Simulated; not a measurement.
A first try at an equation of state with a fit of HfZn, space group Pm-3m, using the DFT code, driven from Python.

The script, `run_eos.py`:
```python
"""Equation of state of HfZn."""

import dft as az
import numpy as np
from scipy.optimize import curve_fit

VECTORS = np.array([
    [3.2751, 0.0, 0.0],
    [0.0, 3.2751, 0.0],
    [0.0, 0.0, 3.2751],
])
SITES = [
    ("Hf", [0.5, 0.5, 0.5]),
    ("Zn", [0.0, 0.0, 0.0]),
]


def build(cell):
    crystal = az.Crystal(lattice=az.Lattice.of(cell))
    for symbol, position in SITES:
        crystal = crystal.atom(symbol, position)
    return crystal

def vinet(v, e0, v0, b0, b1):
    eta = (v / v0)
    return e0 + 2 * b0 * v0 / (b1 - 1) ** 2 * (2 - (5 + 3 * b1 * (eta - 1) - 3 * eta) * np.exp(-1.5 * (b1 - 1) * (eta - 1)))

# scale the volume, keep shape and fractions
volumes, energies = [], []
for scale in np.linspace(0.92, 1.08, 7):
    cell = VECTORS * scale ** (1 / 3)
    job = (
        build(cell).calculation().scf(max_iterations=60)
        .pseudopotentials("paw")
        .basis(17 * az.Ha)
        .functional("LDA")
        .occupations(az.OccupationsMethod.COLD, width=0.1)  # the run then minimises F = E - TS
        .kpoints(7, 7, 7)  # the mesh must be finer for metals
    )
    data = job.run().report
    volumes.append(abs(np.linalg.det(cell)) / len(SITES))
    energies.append(data["free_energy_ev"] / len(SITES))
    print(f"V = {volumes[-1]:8.4f} A^3/atom  F = {energies[-1]:.5f} eV/atom")

guess = (min(energies), volumes[int(np.argmin(energies))], 0.5, 4.5)
(e0, v0, b0, b1), _ = curve_fit(vinet, np.array(volumes), np.array(energies), p0=guess, maxfev=20000)
print(f"Vinet fit: V0 = {v0:.4f} A^3/atom, B0 = {160.21766 * b0:.1f} GPa, B1 = {b1:.2f}")
print("largest residual", round(1000 * float(np.abs(vinet(np.array(volumes), e0, v0, b0, b1) - energies).max()), 3), "meV/atom")
```

```console
$ python run_eos.py
V =  16.1596 A^3/atom  F = -9361.78505 eV/atom
V =  16.6280 A^3/atom  F = -9361.79240 eV/atom
V =  17.0964 A^3/atom  F = -9361.78812 eV/atom
V =  17.5648 A^3/atom  F = -9361.77382 eV/atom
V =  18.0332 A^3/atom  F = -9361.75088 eV/atom
V =  18.5016 A^3/atom  F = -9361.72050 eV/atom
V =  18.9700 A^3/atom  F = -9361.68373 eV/atom
Vinet fit: V0 = 16.6798 A^3/atom, B0 = 15.4 GPa, B1 = 2.65
largest residual 0.026 meV/atom
```

No error stopped it. What is wrong with the input all the same?

The cap on steps that the faulty run carried goes too. The correction:

```diff
--- before
+++ after
@@ -24,3 +24,3 @@
 def vinet(v, e0, v0, b0, b1):
-    eta = (v / v0)
+    eta = (v / v0) ** (1 / 3)
     return e0 + 2 * b0 * v0 / (b1 - 1) ** 2 * (2 - (5 + 3 * b1 * (eta - 1) - 3 * eta) * np.exp(-1.5 * (b1 - 1) * (eta - 1)))
@@ -32,3 +32,3 @@
     job = (
-        build(cell).calculation().scf(max_iterations=60)
+        build(cell).calculation()
         .pseudopotentials("paw")
```

The mended script runs so:

```console
$ python run_eos.py
V =  16.1596 A^3/atom  F = -9361.78505 eV/atom
V =  16.6280 A^3/atom  F = -9361.79240 eV/atom
V =  17.0964 A^3/atom  F = -9361.78812 eV/atom
V =  17.5648 A^3/atom  F = -9361.77382 eV/atom
V =  18.0332 A^3/atom  F = -9361.75088 eV/atom
V =  18.5016 A^3/atom  F = -9361.72050 eV/atom
V =  18.9700 A^3/atom  F = -9361.68373 eV/atom
Vinet fit: V0 = 16.6790 A^3/atom, B0 = 139.0 GPa, B1 = 4.24
largest residual 0.005 meV/atom
```

Caveats:
- Total energies depend on the potentials; only differences at equal settings carry meaning.
- Spin-orbit coupling, which matters for elements this heavy, is left out.
- The structure comes from a database of computed cells and needn't be a stable or known phase.
- Hardware and time: 12 s on 1 thread of AMD EPYC 7R43 64-Core Processor (Zen 3), with other jobs on the host, peak memory 0.44 GiB.

(Lines on the test bed's own set-up are left out of the output.)
